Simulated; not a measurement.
# C₅H₁₃In: reading failed and doubtful runs

6 inputs were typed for C₅H₁₃In. Each is run as it stands; the log then has to tell whether the result can be used.

Method: the settings change from run to run; program: unnamed code, Gaussian basis.

1 further run of the same task is left out (it didn't finish). Runs told in other sessions of the task aren't counted.

### Step 1. The relaxed structure

The structure was relaxed beforehand with PBE0-D4 in a triple-zeta def2 set. In takes a core potential in def2 sets; no spin-orbit term is included.

19 atoms, charge 0, spin multiplicity 1.

Atoms are counted from 1 here; the program's logs count them from 0.

Bond lengths: C1–C2 1.526 Å, C1–H7 1.094 Å, C1–H8 1.094 Å, C1–H9 1.095 Å, C2–C3 1.530 Å, C2–C4 1.526 Å, C2–C5 1.530 Å, C3–H10 1.094 Å, C3–H11 1.094 Å, C3–H12 1.094 Å, C4–H13 1.094 Å, C4–H14 1.095 Å, C4–H15 1.094 Å, C5–In6 2.166 Å, C5–H16 1.097 Å, C5–H17 1.097 Å, In6–H18 1.733 Å, In6–H19 1.734 Å. Angles: C2–C1–H7 111.0°, C2–C1–H8 111.1°, C2–C1–H9 111.3°, H7–C1–H8 107.8°, H7–C1–H9 108.2°, H8–C1–H9 107.5°, C1–C2–C3 108.9°, C1–C2–C4 109.4°, C1–C2–C5 110.2°, C3–C2–C4 108.9°, C3–C2–C5 109.1°, C4–C2–C5 110.2°, C2–C3–H10 110.9°, C2–C3–H11 111.3°, C2–C3–H12 110.9°, H10–C3–H11 107.9°, H10–C3–H12 107.8°, H11–C3–H12 107.9° and more.

### Step 2. Try 1

Input file in.yaml:

```yaml
crystal:
  periodic: [false, false, false]
  atoms:
    - {symbol: C, position_ang: [-0.500076, -1.480848, -0.096877]}
    - {symbol: C, position_ang: [0.383736, -0.236814, -0.110264]}
    - {symbol: C, position_ang: [1.834016, -0.655958, 0.138278]}
    - {symbol: C, position_ang: [0.290315, 0.437135, -1.476247]}
    - {symbol: C, position_ang: [-0.052066, 0.733801, 0.989548]}
    - {symbol: In, position_ang: [-2.072973, 1.508889, 0.913915]}
    - {symbol: H, position_ang: [-0.464553, -1.975558, 0.878336]}
    - {symbol: H, position_ang: [-0.173420, -2.203772, -0.849679]}
    - {symbol: H, position_ang: [-1.542902, -1.229040, -0.313979]}
    - {symbol: H, position_ang: [2.498063, 0.212813, 0.130753]}
    - {symbol: H, position_ang: [2.182706, -1.352897, -0.630041]}
    - {symbol: H, position_ang: [1.936944, -1.147238, 1.109778]}
    - {symbol: H, position_ang: [0.903214, 1.342876, -1.508365]}
    - {symbol: H, position_ang: [-0.741799, 0.715100, -1.711867]}
    - {symbol: H, position_ang: [0.639698, -0.230218, -2.269097]}
    - {symbol: H, position_ang: [0.058885, 0.264369, 1.974771]}
    - {symbol: H, position_ang: [0.610570, 1.607831, 1.007604]}
    - {symbol: H, position_ang: [-3.202259, 1.082407, -0.328959]}
    - {symbol: H, position_ang: [-2.588110, 2.607119, 2.152402]}
basis:
  gaussian: {orbitals: STO-3G, fitting: {mean_field: cc-pVTZ-jkfit}}
magnetization: {spin_polarized: true, initial_magnetization: 2}
hamiltonian: {xc: {name: r2SCAN50}, dispersion: d3bjatm, pseudopotentials: {relativity: none}}
accuracy: high
```

The run is started by

```
> dft run in.yaml --threads 4 --pin off --events-out ev --progress --plain --max-ram 11315MiB
```

The program printed:

```text
Functional definition: r2SCAN50
  name "r2SCAN50"
  cite "Bursch, Neugebauer, Ehlert & Grimme, J. Chem. Phys. 156, 134105 (2022) doi:10.1063/5.0086040"
  cite "Furness, Kaplan, Ning, Perdew & Sun, J. Phys. Chem. Lett. 11, 8208 (2020) doi:10.1021/acs.jpclett.0c02405"
  cite "Furness, Kaplan, Ning, Perdew & Sun, J. Phys. Chem. Lett. 11, 9248 (2020) doi:10.1021/acs.jpclett.0c03077"
  parent r2scan
  parameter a = 0.5
  parameter k0 = 0.174
  parameter k1 = 0.065
  parameter a1 = 4.9479
  exchange = (1 - a)*r2scan_x(k0 = k0, k1 = k1, a1 = a1) + a*exact_x
  correlation = r2scan_c
Error: <dir> the basis set cc-pVTZ-JKFIT has no functions for In
```

Run time: 0.1 s. Hardware: 4 threads of AMD EPYC 9R45, shared host.

Diagnosis: Refused before any calculation. The fitting set named has no entry for an element of this molecule. Cure: leave the fitting key out, or name a set that covers all elements and suits the basis. The input also asks for charge 0 and multiplicity 3, not those of the species named; set them back first.

### Step 3. Try 2

Input file in.yaml:

```yaml
crystal:
  periodic: [false, false, false]
  atoms:
    - {symbol: C, position_ang: [-0.500076, -1.480848, -0.096877]}
    - {symbol: C, position_ang: [0.383736, -0.236814, -0.110264]}
    - {symbol: C, position_ang: [1.834016, -0.655958, 0.138278]}
    - {symbol: C, position_ang: [0.290315, 0.437135, -1.476247]}
    - {symbol: C, position_ang: [-0.052066, 0.733801, 0.989548]}
    - {symbol: In, position_ang: [-2.072973, 1.508889, 0.913915]}
    - {symbol: H, position_ang: [-0.464553, -1.975558, 0.878336]}
    - {symbol: H, position_ang: [-0.173420, -2.203772, -0.849679]}
    - {symbol: H, position_ang: [-1.542902, -1.229040, -0.313979]}
    - {symbol: H, position_ang: [2.498063, 0.212813, 0.130753]}
    - {symbol: H, position_ang: [2.182706, -1.352897, -0.630041]}
    - {symbol: H, position_ang: [1.936944, -1.147238, 1.109778]}
    - {symbol: H, position_ang: [0.903214, 1.342876, -1.508365]}
    - {symbol: H, position_ang: [-0.741799, 0.715100, -1.711867]}
    - {symbol: H, position_ang: [0.639698, -0.230218, -2.269097]}
    - {symbol: H, position_ang: [0.058885, 0.264369, 1.974771]}
    - {symbol: H, position_ang: [0.610570, 1.607831, 1.007604]}
    - {symbol: H, position_ang: [-3.202259, 1.082407, -0.328959]}
    - {symbol: H, position_ang: [-2.588110, 2.607119, 2.152402]}
basis:
  gaussian: {orbitals: def2-TZVPP, fitting: {mean_field: cc-pVTZ-jkfit}}
hamiltonian: {xc: {name: r2SCANh}, dispersion: d4}
```

The command is unchanged.

The program printed:

```text
Functional definition: r2SCANh
  name "r2SCANh"
  cite "Bursch, Neugebauer, Ehlert & Grimme, J. Chem. Phys. 156, 134105 (2022) doi:10.1063/5.0086040"
  cite "Furness, Kaplan, Ning, Perdew & Sun, J. Phys. Chem. Lett. 11, 8208 (2020) doi:10.1021/acs.jpclett.0c02405"
  cite "Furness, Kaplan, Ning, Perdew & Sun, J. Phys. Chem. Lett. 11, 9248 (2020) doi:10.1021/acs.jpclett.0c03077"
  parent r2scan
  parameter a = 0.1
  parameter k0 = 0.174
  parameter k1 = 0.065
  parameter a1 = 4.9479
  exchange = (1 - a)*r2scan_x(k0 = k0, k1 = k1, a1 = a1) + a*exact_x
  correlation = r2scan_c
Error: <dir> the basis set cc-pVTZ-JKFIT has no functions for In
```

It took 0.15 s on 4 threads of AMD EPYC 9R45, shared host.

Diagnosis: The program refused the input. The fitting set named has no entry for an element of this molecule. Cure: leave the fitting key out, or name a set that covers all elements and suits the basis.

### Step 4. Try 3

Input file in.yaml:

```yaml
crystal:
  periodic: [false, false, false]
  atoms:
    - {symbol: C, position_ang: [-0.500076, -1.480848, -0.096877]}
    - {symbol: C, position_ang: [0.383736, -0.236814, -0.110264]}
    - {symbol: C, position_ang: [1.834016, -0.655958, 0.138278]}
    - {symbol: C, position_ang: [0.290315, 0.437135, -1.476247]}
    - {symbol: C, position_ang: [-0.052066, 0.733801, 0.989548]}
    - {symbol: In, position_ang: [-2.072973, 1.508889, 0.913915]}
    - {symbol: H, position_ang: [-0.464553, -1.975558, 0.878336]}
    - {symbol: H, position_ang: [-0.173420, -2.203772, -0.849679]}
    - {symbol: H, position_ang: [-1.542902, -1.229040, -0.313979]}
    - {symbol: H, position_ang: [2.498063, 0.212813, 0.130753]}
    - {symbol: H, position_ang: [2.182706, -1.352897, -0.630041]}
    - {symbol: H, position_ang: [1.936944, -1.147238, 1.109778]}
    - {symbol: H, position_ang: [0.903214, 1.342876, -1.508365]}
    - {symbol: H, position_ang: [-0.741799, 0.715100, -1.711867]}
    - {symbol: H, position_ang: [0.639698, -0.230218, -2.269097]}
    - {symbol: H, position_ang: [0.058885, 0.264369, 1.974771]}
    - {symbol: H, position_ang: [0.610570, 1.607831, 1.007604]}
    - {symbol: H, position_ang: [-3.202259, 1.082407, -0.328959]}
    - {symbol: H, position_ang: [-2.588110, 2.607119, 2.152402]}
basis:
  gaussian: {orbitals: def2-TZVPP, fitting: {mean_field: cc-pVTZ-jkfit}}
hamiltonian: {xc: {name: BHLYP}}
output: {forces: true}
```

The command is unchanged.

The program printed:

```text
Functional definition: BHLYP
  name "BHLYP"
  cite "Becke, J. Chem. Phys. 98, 1372 (1993) doi:10.1063/1.464304"
  cite "Becke, Phys. Rev. A 38, 3098 (1988) doi:10.1103/PhysRevA.38.3098"
  cite "Lee, Yang & Parr, Phys. Rev. B 37, 785 (1988) doi:10.1103/PhysRevB.37.785"
  parameter a = 0.5
  exchange = (1 - a)*b88_x + a*exact_x
  correlation = lyp_c
Error: <dir> the basis set cc-pVTZ-JKFIT has no functions for In
```

Run time: 0.05 s. Hardware: 4 threads of AMD EPYC 9R45, shared host.

**Diagnosis.** Refused before any calculation. The fitting set named has no entry for an element of this molecule. Cure: leave the fitting key out, or name a set that covers all elements and suits the basis.

### Step 5. Try 4

Input file in.yaml:

```yaml
crystal:
  periodic: [false, false, false]
  atoms:
    - {symbol: C, position_ang: [-0.500076, -1.480848, -0.096877]}
    - {symbol: C, position_ang: [0.383736, -0.236814, -0.110264]}
    - {symbol: C, position_ang: [1.834016, -0.655958, 0.138278]}
    - {symbol: C, position_ang: [0.290315, 0.437135, -1.476247]}
    - {symbol: C, position_ang: [-0.052066, 0.733801, 0.989548]}
    - {symbol: In, position_ang: [-2.072973, 1.508889, 0.913915]}
    - {symbol: H, position_ang: [-0.464553, -1.975558, 0.878336]}
    - {symbol: H, position_ang: [-0.173420, -2.203772, -0.849679]}
    - {symbol: H, position_ang: [-1.542902, -1.229040, -0.313979]}
    - {symbol: H, position_ang: [2.498063, 0.212813, 0.130753]}
    - {symbol: H, position_ang: [2.182706, -1.352897, -0.630041]}
    - {symbol: H, position_ang: [1.936944, -1.147238, 1.109778]}
    - {symbol: H, position_ang: [0.903214, 1.342876, -1.508365]}
    - {symbol: H, position_ang: [-0.741799, 0.715100, -1.711867]}
    - {symbol: H, position_ang: [0.639698, -0.230218, -2.269097]}
    - {symbol: H, position_ang: [0.058885, 0.264369, 1.974771]}
    - {symbol: H, position_ang: [0.610570, 1.607831, 1.007604]}
    - {symbol: H, position_ang: [-3.202259, 1.082407, -0.328959]}
    - {symbol: H, position_ang: [-2.588110, 2.607119, 2.152402]}
basis:
  gaussian: {orbitals: def2-SVP, point_charges: [{charge: 2.00, position_ang: [7.347, 0.543, -0.600]}]}
hamiltonian: {xc: {name: HF}}
correlation: {method: mp2, frozen_orbitals: {C: 9}}
output: {forces: true}
```

The command is unchanged.

The program printed:

```text
Functional definition: HF
  name "HF"
  cite "Fock, Z. Phys. 61, 126 (1930) doi:10.1007/BF01340294"
  parent pbe
  exchange = exact_x
  correlation = 0
Error: "frozen_orbitals" has no count for In
```

Wall time 0.05 s (4 threads of AMD EPYC 9R45, shared host).

Diagnosis: Refused before any calculation. Frozen orbitals are typed for one element alone, and the program wants a count for each. To mend it, leave frozen_orbitals out, or give every element a count that its core really has, and remove the point charge.

### Step 6. Try 5

Input file in.yaml:

```yaml
crystal:
  periodic: [false, false, false]
  atoms:
    - {symbol: C, position_ang: [-0.500076, -1.480848, -0.096877]}
    - {symbol: C, position_ang: [0.383736, -0.236814, -0.110264]}
    - {symbol: C, position_ang: [1.834016, -0.655958, 0.138278]}
    - {symbol: C, position_ang: [0.290315, 0.437135, -1.476247]}
    - {symbol: C, position_ang: [-0.052066, 0.733801, 0.989548]}
    - {symbol: In, position_ang: [-2.072973, 1.508889, 0.913915]}
    - {symbol: H, position_ang: [-0.464553, -1.975558, 0.878336]}
    - {symbol: H, position_ang: [-0.173420, -2.203772, -0.849679]}
    - {symbol: H, position_ang: [-1.542902, -1.229040, -0.313979]}
    - {symbol: H, position_ang: [2.498063, 0.212813, 0.130753]}
    - {symbol: H, position_ang: [2.182706, -1.352897, -0.630041]}
    - {symbol: H, position_ang: [1.936944, -1.147238, 1.109778]}
    - {symbol: H, position_ang: [0.903214, 1.342876, -1.508365]}
    - {symbol: H, position_ang: [-0.741799, 0.715100, -1.711867]}
    - {symbol: H, position_ang: [0.639698, -0.230218, -2.269097]}
    - {symbol: H, position_ang: [0.058885, 0.264369, 1.974771]}
    - {symbol: H, position_ang: [0.610570, 1.607831, 1.007604]}
    - {symbol: H, position_ang: [-3.202259, 1.082407, -0.328959]}
    - {symbol: H, position_ang: [-2.588110, 2.607119, 2.152402]}
basis:
  gaussian: {orbitals: def2-mTZVPP}
hamiltonian: {xc: {name: HF}}
correlation: {active_space: {window: {electrons: 6, orbitals: 2}}}
```

The command is unchanged.

The program printed:

```text
Functional definition: HF
  name "HF"
  cite "Fock, Z. Phys. 61, 126 (1930) doi:10.1007/BF01340294"
  parent pbe
  exchange = exact_x
  correlation = 0
1938 factors; integrals over basis functions are off by at most 1.2e-3 eV
mean field evaluation 1: about -10502.2727 eV, gradient 4.2e1 eV
mean field evaluation 2: about -10502.2773 eV, gradient 4.2e1 eV
mean field evaluation 4: about -10507.2849 eV, gradient 5.1e0 eV
mean field evaluation 8: about -10507.3714 eV, gradient 2.2e-4 eV
mean field -10507.37137264 eV, -386.1387757923 hartree, gradient 2.0e-6 eV, S^2 0.000000; 0 other end points of the search recorded, 0 dependent functions left out
reference -10507.37137264 eV, -386.1387757923 hartree; 32, 32 occupied and 164, 164 virtual orbitals, 1938 factors
Error: 6 electrons in 2 orbitals form no window around the highest filled level of the reference
```

Wall time 1 s (4 threads of AMD EPYC 9R45, shared host).

Diagnosis: It ended in an error. The active space doesn't fit the electrons. To mend it, choose a window whose electrons and orbitals fit the reference.

### Step 7. Try 6

Input file in.yaml:

```yaml
crystal:
  periodic: [false, false, false]
  atoms:
    - {symbol: C, position_ang: [-0.460070, -1.362380, -0.089127]}
    - {symbol: C, position_ang: [0.353037, -0.217869, -0.101443]}
    - {symbol: C, position_ang: [1.687294, -0.603482, 0.127216]}
    - {symbol: C, position_ang: [0.267090, 0.402164, -1.358147]}
    - {symbol: C, position_ang: [-0.047901, 0.675097, 0.910385]}
    - {symbol: In, position_ang: [-1.907135, 1.388178, 0.840802]}
    - {symbol: H, position_ang: [-0.427389, -1.817514, 0.808070]}
    - {symbol: H, position_ang: [-0.159546, -2.027470, -0.781704]}
    - {symbol: H, position_ang: [-1.419470, -1.130716, -0.288861]}
    - {symbol: H, position_ang: [2.298218, 0.195788, 0.120293]}
    - {symbol: H, position_ang: [2.008089, -1.244665, -0.579638]}
    - {symbol: H, position_ang: [1.781988, -1.055459, 1.020996]}
    - {symbol: H, position_ang: [0.830957, 1.235446, -1.387696]}
    - {symbol: H, position_ang: [-0.682455, 0.657892, -1.574918]}
    - {symbol: H, position_ang: [0.588522, -0.211800, -2.087570]}
    - {symbol: H, position_ang: [0.054175, 0.243220, 1.816789]}
    - {symbol: H, position_ang: [0.561724, 1.479205, 0.926995]}
    - {symbol: H, position_ang: [-2.946078, 0.995815, -0.302642]}
    - {symbol: H, position_ang: [-2.381061, 2.398550, 1.980210]}
basis:
  gaussian: {orbitals: LANL2DZ}
hamiltonian: {xc: {name: wB97X}}
output: {forces: true}
```

Same command.

The program printed:

```text
Error: <dir> can't be read: No such file or directory (os error 2)
```

Wall time 0.05 s (4 threads of AMD EPYC 9R45, shared host).

What is wrong: The program refused the input before any cycle. The line that matters: «<dir> can't be read: No such file or directory (os error 2)» The program finds no basis under the name given. What to do: choose a basis that the program's library holds for every element. Its coordinates are also moved off the relaxed structure.

### Step 8. How the tries ended

| try | level | ended | cause | time |
| --- | --- | --- | --- | --- |
| 1 | r2SCAN50/STO-3G | refused | the fitting set named has no entry for an element of this molecule | 0.1 s |
| 2 | r2SCANh/def2-TZVPP | refused | the fitting set named has no entry for an element of this molecule | 0.15 s |
| 3 | BHLYP/def2-TZVPP | refused | the fitting set named has no entry for an element of this molecule | 0.05 s |
| 4 | MP2/def2-SVP | refused | frozen orbitals are typed for one element alone, and the program wants a count for each | 0.05 s |
| 5 | HF/def2-mTZVPP | stopped by an error | the active space doesn't fit the electrons | 1 s |
| 6 | wB97X/LANL2DZ | refused | the program finds no basis under the name given | 0.05 s |

**Reading.** 5 refused, 1 stopped by an error. A refusal costs next to no computing time.
